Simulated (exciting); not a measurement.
# MoPt3 (Pm-3m) in exciting: band structure with BP86

Aim: the band structure of MoPt3 with BP86.

Everything below comes from runs of exciting sodium. Logs are shortened: lines on timing, memory, paths and dates and some standing lists are left out, and cuts for length are marked.

## (1) The crystal as given

Symmetry: Pm-3m, No. 221, cubic system. Conventional cell: a = 3.980 Å, b = 3.980 Å, c = 3.980 Å, α = 90.00°, β = 90.00°, γ = 90.00°. Around Pt (site symmetry 4/mmm) lie 8 Pt at 2.81 Å and 4 Mo at 2.81 Å. Around Mo (site symmetry m-3m) lie 12 Pt at 2.81 Å.

The cell comes from a database or a generator and needn't be the stable form of this composition.

## (2) Band structure, BP86

run_exciting.py

```python
import subprocess
import xml.etree.ElementTree as ET
from ase.io import read
from ase.units import Bohr

atoms = read("MoPt3.cif")
rmt = {'Pt': 2.3, 'Mo': 2.3}  # bohr
tasks = """
<groundstate do="fromscratch" ngridk="7 7 7" rgkmax="8" gmaxvr="14" lmaxapw="10" lmaxmat="10" lmaxvr="8" stype="Fermi Dirac" swidth="0.00036749" nempty="30" ValenceRelativity="iora*" epsengy="1e-05" epspot="1e-05" maxscl="60" outputlevel="low" deband="0.005" findlinentype="Wigner_Seitz">
  <libxc exchange="XC_GGA_X_B88" correlation="XC_GGA_C_P86"/>
</groundstate>
<properties>
  <bandstructure>
    <plot1d>
      <path steps="120">
        <point coord="0 0 0" label="G"/>
        <point coord="0 0.5 0" label="X"/>
        <point coord="0.5 0.5 0" label="M"/>
        <point coord="0 0 0" label="G"/>
        <point coord="0.5 0.5 0.5" label="R"/>
        <point coord="0 0.5 0" label="X" breakafter="true"/>
        <point coord="0.5 0.5 0" label="M"/>
        <point coord="0.5 0.5 0.5" label="R"/>
      </path>
    </plot1d>
  </bandstructure>
  <dos nwdos="300" winddos="-0.6 0.5" inttype="tetra" ngrdos="100" nsmdos="0"/>
  <chargedensityplot>
    <plot3d>
      <box grid="20 20 20">
        <origin coord="0 0 0"/>
        <point coord="1 0 0"/>
        <point coord="0 1 0"/>
        <point coord="0 0 1"/>
      </box>
    </plot3d>
  </chargedensityplot>
  <elfplot>
    <plot3d>
      <box grid="20 20 20">
        <origin coord="0 0 0"/>
        <point coord="1 0 0"/>
        <point coord="0 1 0"/>
        <point coord="0 0 1"/>
      </box>
    </plot3d>
  </elfplot>
  <exccplot>
    <plot3d>
      <box grid="20 20 20">
        <origin coord="0 0 0"/>
        <point coord="1 0 0"/>
        <point coord="0 1 0"/>
        <point coord="0 0 1"/>
      </box>
    </plot3d>
  </exccplot>
</properties>
"""

root = ET.Element("input")
ET.SubElement(root, "title").text = "MoPt3"
structure = ET.SubElement(root, "structure", speciespath="./", tshift="false")
crystal = ET.SubElement(structure, "crystal", scale="1.0")
for vector in atoms.cell / Bohr:
    ET.SubElement(crystal, "basevect").text = " ".join(f"{x:.12f}" for x in vector)
symbols = atoms.get_chemical_symbols()
for element in dict.fromkeys(symbols):
    species = ET.SubElement(structure, "species", speciesfile=element + ".xml", rmt=str(rmt[element]))
    for symbol, position in zip(symbols, atoms.get_scaled_positions(wrap=False)):
        if symbol == element:
            ET.SubElement(species, "atom", coord=" ".join(f"{x:.12f}" for x in position))
root.extend(ET.fromstring("<tasks>" + tasks + "</tasks>"))
ET.indent(root)
ET.ElementTree(root).write("input.xml")
subprocess.run(["exciting_smp"], check=True)
```

MoPt3.cif

```cif
data_MoPt3
_cell_length_a 3.97952100
_cell_length_b 3.97952100
_cell_length_c 3.97952100
_cell_angle_alpha 90.00000000
_cell_angle_beta 90.00000000
_cell_angle_gamma 90.00000000
_space_group_name_H-M_alt 'P1'
_space_group_name_Hall 'P 1'
_space_group_IT_number 1
loop_
_space_group_symop_operation_xyz
'x,y,z'
loop_
_atom_site_label
_atom_site_type_symbol
_atom_site_symmetry_multiplicity
_atom_site_Wyckoff_symbol
_atom_site_fract_x
_atom_site_fract_y
_atom_site_fract_z
_atom_site_occupancy
Pt1 Pt 1 a 0.0000000000 0.5000000000 0.5000000000 1
Pt2 Pt 1 a 0.5000000000 0.0000000000 0.5000000000 1
Pt3 Pt 1 a 0.5000000000 0.5000000000 0.0000000000 1
Mo1 Mo 1 a 0.0000000000 0.0000000000 0.0000000000 1
```

Potentials or basis: all-electron LAPW+lo, shipped species files, valence relativity iora*.

Command:

```console
$ OMP_NUM_THREADS=1 python run_exciting.py
```

Output:

```text
================================================================================
EXCITING SODIUM started
[... 10 lines left out ...]

 Lattice vectors (cartesian) :
      7.5202048020      0.0000000000      0.0000000000
      0.0000000000      7.5202048020      0.0000000000
      0.0000000000      0.0000000000      7.5202048020

 Reciprocal lattice vectors (cartesian) :
      0.8355072066      0.0000000000      0.0000000000
      0.0000000000      0.8355072066      0.0000000000
      0.0000000000      0.0000000000      0.8355072066

 Unit cell volume                           :     425.2937538542
 Brillouin zone volume                      :       0.5832444309

 Species :    1 (Pt)
     parameters loaded from                 :    Pt.xml
     name                                   :    platinum

     atomic positions (lattice) :
       1 :   0.00000000  0.50000000  0.50000000
       2 :   0.50000000  0.00000000  0.50000000
       3 :   0.50000000  0.50000000  0.00000000

 Species :    2 (Mo)
     parameters loaded from                 :    Mo.xml
     name                                   :    molybdenum

     atomic positions (lattice) :
       1 :   0.00000000  0.00000000  0.00000000

 Total number of atoms per unit cell        :       4

 Spin treatment                             :    spin-unpolarised

 Number of Bravais lattice symmetries       :      48
 Number of crystal symmetries               :      48

 k-point grid                               :       7    7    7
 Total number of k-points                   :      20
 k-point set is reduced with crystal symmetries

 R^MT_min * |G+k|_max (rgkmax)              :       8.00000000

 G-vector grid sizes                        :      36    36    36
 Total number of G-vectors                  :   19597

 Total nuclear charge                       :    -276.00000000
 Total electronic charge                    :     276.00000000

 Number of empty states                     :      30
 Total number of valence states             :      83

 Exchange-correlation type                  :     100
     libxc; exchange: Becke 88; correlation: Perdew 86 (see libxc for references)

 Smearing scheme                            :    Fermi-Dirac
 Smearing width                             :       0.00036749

++++++++++++++++++++++++++++++++++++++++++++++++++++++++++++++++++++++++++++++++
+ Ending initialization                                                        +
++++++++++++++++++++++++++++++++++++++++++++++++++++++++++++++++++++++++++++++++

********************************************************************************
* Groundstate module started                                                   *
********************************************************************************
 Output level for this task is set to low

++++++++++++++++++++++++++++++++++++++++++++++++++++++++++++++++++++++++++++++++
[... 5 lines left out ...]
+ SCF iteration number :    1                                                  +
++++++++++++++++++++++++++++++++++++++++++++++++++++++++++++++++++++++++++++++++
 Total energy                               :    -59331.28094191
 _______________________________________________________________
 Fermi energy                               :         0.53528747
 DOS at Fermi energy (states/Ha/cell)       :       368.97485275
 Electron charge: Core leakage              :         0.00672392

++++++++++++++++++++++++++++++++++++++++++++++++++++++++++++++++++++++++++++++++
+ SCF iteration number :    2                                                  +
++++++++++++++++++++++++++++++++++++++++++++++++++++++++++++++++++++++++++++++++
 Total energy                               :    -59376.15638343
 _______________________________________________________________
 Fermi energy                               :         0.51024289
 DOS at Fermi energy (states/Ha/cell)       :       318.38429894
 Electron charge: Core leakage              :         0.00643898

 RMS change in effective potential (target) :  0.645494E-01  ( 0.100000E-04)
 Absolute change in total energy   (target) :   44.8754      ( 0.100000E-04)
 Charge distance                   (target) :  0.435462E-02  ( 0.100000E-04)

++++++++++++++++++++++++++++++++++++++++++++++++++++++++++++++++++++++++++++++++
+ SCF iteration number :    3                                                  +
++++++++++++++++++++++++++++++++++++++++++++++++++++++++++++++++++++++++++++++++
 Total energy                               :    -59388.10388256
 _______________________________________________________________
 Fermi energy                               :         0.49209945
 DOS at Fermi energy (states/Ha/cell)       :       225.29567644
 Electron charge: Core leakage              :         0.00633380

 RMS change in effective potential (target) :  0.467689E-01  ( 0.100000E-04)
 Absolute change in total energy   (target) :   11.9475      ( 0.100000E-04)
 Charge distance                   (target) :  0.220853E-02  ( 0.100000E-04)

++++++++++++++++++++++++++++++++++++++++++++++++++++++++++++++++++++++++++++++++
+ SCF iteration number :    4                                                  +
++++++++++++++++++++++++++++++++++++++++++++++++++++++++++++++++++++++++++++++++
 Total energy                               :    -59428.89419610
 _______________________________________________________________
 Fermi energy                               :         0.48219953
 DOS at Fermi energy (states/Ha/cell)       :       302.62358630
 Electron charge: Core leakage              :         0.00612323

 RMS change in effective potential (target) :  0.158746      ( 0.100000E-04)
 Absolute change in total energy   (target) :   40.7903      ( 0.100000E-04)
 Charge distance                   (target) :  0.112739E-01  ( 0.100000E-04)
[... 166 lines left out ...]
 RMS change in effective potential (target) :  0.113564E-07  ( 0.100000E-04)
 Absolute change in total energy   (target) :  0.428887E-04  ( 0.100000E-04)
 Charge distance                   (target) :  0.454932E-08  ( 0.100000E-04)

++++++++++++++++++++++++++++++++++++++++++++++++++++++++++++++++++++++++++++++++
+ SCF iteration number :   18                                                  +
++++++++++++++++++++++++++++++++++++++++++++++++++++++++++++++++++++++++++++++++
 Total energy                               :    -59397.12163666
 _______________________________________________________________
 Fermi energy                               :         0.46697909
 DOS at Fermi energy (states/Ha/cell)       :       261.51116099
 Electron charge: Core leakage              :         0.00624908

 RMS change in effective potential (target) :  0.776402E-08  ( 0.100000E-04)
 Absolute change in total energy   (target) :  0.191605E-06  ( 0.100000E-04)
 Charge distance                   (target) :  0.134659E-08  ( 0.100000E-04)

++++++++++++++++++++++++++++++++++++++++++++++++++++++++++++++++++++++++++++++++
+ SCF iteration number :   19                                                  +
++++++++++++++++++++++++++++++++++++++++++++++++++++++++++++++++++++++++++++++++
 Total energy                               :    -59397.12163561
 _______________________________________________________________
 Fermi energy                               :         0.46697909
 DOS at Fermi energy (states/Ha/cell)       :       261.51116238
 Electron charge: Core leakage              :         0.00624908

 RMS change in effective potential (target) :  0.239934E-08  ( 0.100000E-04)
 Absolute change in total energy   (target) :  0.105044E-05  ( 0.100000E-04)
 Charge distance                   (target) :  0.431237E-09  ( 0.100000E-04)

++++++++++++++++++++++++++++++++++++++++++++++++++++++++++++++++++++++++++++++++
| Convergency criteria checked for the last 2 iterations                       +
| Convergence targets achieved. Performing final SCF iteration                 +
++++++++++++++++++++++++++++++++++++++++++++++++++++++++++++++++++++++++++++++++
 Total energy                               :    -59397.12163492
 _______________________________________________________________
 Fermi energy                               :         0.46697909
 DOS at Fermi energy (states/Ha/cell)       :       261.51116564
 Electron charge: Core leakage              :         0.00624908

++++++++++++++++++++++++++++++++++++++++++++++++++++++++++++++++++++++++++++++++
[... 12 lines left out ...]
| EXCITING SODIUM stopped                                                      =
================================================================================
```

Run time: 3.3 min. Hardware: 1 thread of Intel Xeon Platinum 8488C (Sapphire Rapids), shared host; peak memory 0.2 GiB.

What came out:

| Quantity | Value |
| --- | --- |
| Band gap on the k mesh | none (metal or under the smearing width) |

Levels at the corners of the path, in eV from the Fermi level:
```
point  band 47  band 48  band 49  band 50  band 51  band 52  band 53  band 54  band 55  band 56
    Γ    -0.66    -0.11    -0.11    -0.11     1.16     1.16     1.78     1.78     1.78     2.07
    X    -2.61    -2.61    -2.57    -1.43    -0.82    -0.82    -0.11    -0.06     0.38     2.01
    M    -3.06    -3.00    -3.00    -2.34    -2.19    -0.32    -0.32    -0.26     1.29     1.29
    Γ    -0.66    -0.11    -0.11    -0.11     1.16     1.16     1.78     1.78     1.78     2.07
    R    -0.78    -0.58    -0.58    -0.58    -0.26    -0.26    -0.26     0.94     0.94     0.94
    X    -2.61    -2.61    -2.57    -1.43    -0.82    -0.82    -0.11    -0.06     0.38     2.01
    M    -3.06    -3.00    -3.00    -2.34    -2.19    -0.32    -0.32    -0.26     1.29     1.29
    R    -0.78    -0.58    -0.58    -0.58    -0.26    -0.26    -0.26     0.94     0.94     0.94
```

States per cell in windows of 1 eV (zero at the Fermi level; states under -8 eV left out):
```
from (eV)  total
     -8.0   1.26
     -7.0   4.50
     -6.0   5.06
     -5.0   5.92
     -4.0   6.78
     -3.0   5.43
     -2.0   2.83
     -1.0   3.93
      0.0   5.39
      1.0   2.15
      2.0   0.63
      3.0   1.50
      4.0   1.14
      5.0   1.17
      6.0   1.32
      7.0   1.22
```

Caveat: spin-orbit coupling is left out, which moves the levels of the heavy elements.
